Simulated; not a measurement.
Debugging a comparison of functionals at one structure of TePb₂S, space group R-3m (the DFT code, driven from Python).

The script, `xc_tepb2s.py`:
```python
import dft
import pandas as pd


def main() -> None:
    tepb2s = (
        dft.Lattice.of((2.22198, 1.28286, 7.25989), (-2.22198, 1.28286, 7.25989), (0.0, -2.56572, 7.25989))
        .atom("Te", (0.5, 0.5, 0.5))
        .atom("Pb", (0.74171, 0.74171, 0.74171))
        .atom("Pb", (0.25829, 0.25829, 0.25829))
        .atom("S", (0.0, 0.0, 0.0))
    )

    job = (
        tepb2s.calculation()
        .occupations("Fixed")
        .kpoints(6, center="gamma")
        .pseudopotentials("paw")
        .basis(420)
        .scf(max_iterations=4)
        .stress()
        .band_table()
    )

    rows = []
    for value in ["blyp", "pbesol", "lda"]:
        rep = job.functional(value).run().report
        rows.append((value, rep["free_energy_ev"] / len(rep["lattice"]["sites"]), rep["n_iterations"], sum(rep["stress_gpa"][i][i] for i in range(3)) / 3, rep["gap_by_band_count_ev"], rep["n_kpoints"]))

    table = pd.DataFrame(rows, columns=["functional", "F/atom (eV)", "iterations", "P (GPa)", "gap by band count (eV)", "k-points"])
    print(table.round(5).to_string(index=False))


if __name__ == "__main__":
    main()
```

```console
$ python xc_tepb2s.py
Traceback (most recent call last):
  File "xc_tepb2s.py", line 35, in <module>
    main()
    ~~~~^^
  File "xc_tepb2s.py", line 27, in main
    rep = job.functional(value).run().report
          ~~~~~~~~~~~~~~~~~~~~~~~~~^^
  ...
dft.NonConvergedError: did not converge after 4 iterations: dr2 = 1.75e-4 (threshold 1.00e-7), under the density mixer `msr1`, which `scf.mixing.algorithm: auto` chose by the deck's other keys (type `scf.mixing.algorithm: msr1` to keep it); at k-index 12, counted from 0 in this SCF's own list of k-points, the highest band that the last eigensolve's fill by count filled, 8.296619 eV, and the lowest that it left empty, 9.075449 eV, lay 7.788e-1 eV apart, the closest at any k-point: where those lie closer than the levels still move from one iteration to the next, and no symmetry of the run holds them equal, such a fill need not settle, and opposed starting moments at zero total moment, or else a narrow smearing, may settle it (`scf.occupations.method`, Limitations, in the input reference); raise `scf.max_iter`, which need not help a stalled SCF, or adjust the mixing (`scf.mixing`) or, under a smearing, its width (`scf.occupations.width`, in either direction: another width is another result); this SCF holds its density and magnetisation to the symmetry operations that it keeps, and cannot end on a state that breaks one of them: if the state sought breaks one, re-run with [...]
$ echo $?
1
```
(Library frames cut from the traceback.)

Find the fault and give the corrected script.

The fault: the SCF is allowed too few iterations. Mended:

```diff
--- before
+++ after
@@ -19,3 +19,2 @@
         .basis(420)
-        .scf(max_iterations=4)
         .stress()
```

With that change:

`python xc_tepb2s.py` gives:
```text
functional  F/atom (eV)  iterations  P (GPa)  gap by band count (eV)  k-points
      blyp  -7943.77481           7  3.11045                 0.74541        32
    pbesol  -7824.49523           7 -2.60208                 0.55741        32
       lda  -7725.75278           7 -4.00334                 0.53787        32
```

Spin-orbit coupling, left out here, can change this gap by several tenths of an eV, and inverted bands can meet off the mesh. Pressure is positive in compression. This cell is a computed structure, which may not be the phase found in nature. Gaps and levels are Kohn-Sham values on a finite set of k-points, without spin-orbit coupling. Total energies of different functionals can't be compared; pressures, moments and gaps at this one structure can. Run time: 19 s on 1 thread of Arm Neoverse V2, on a shared host, peak memory 0.53 GiB.
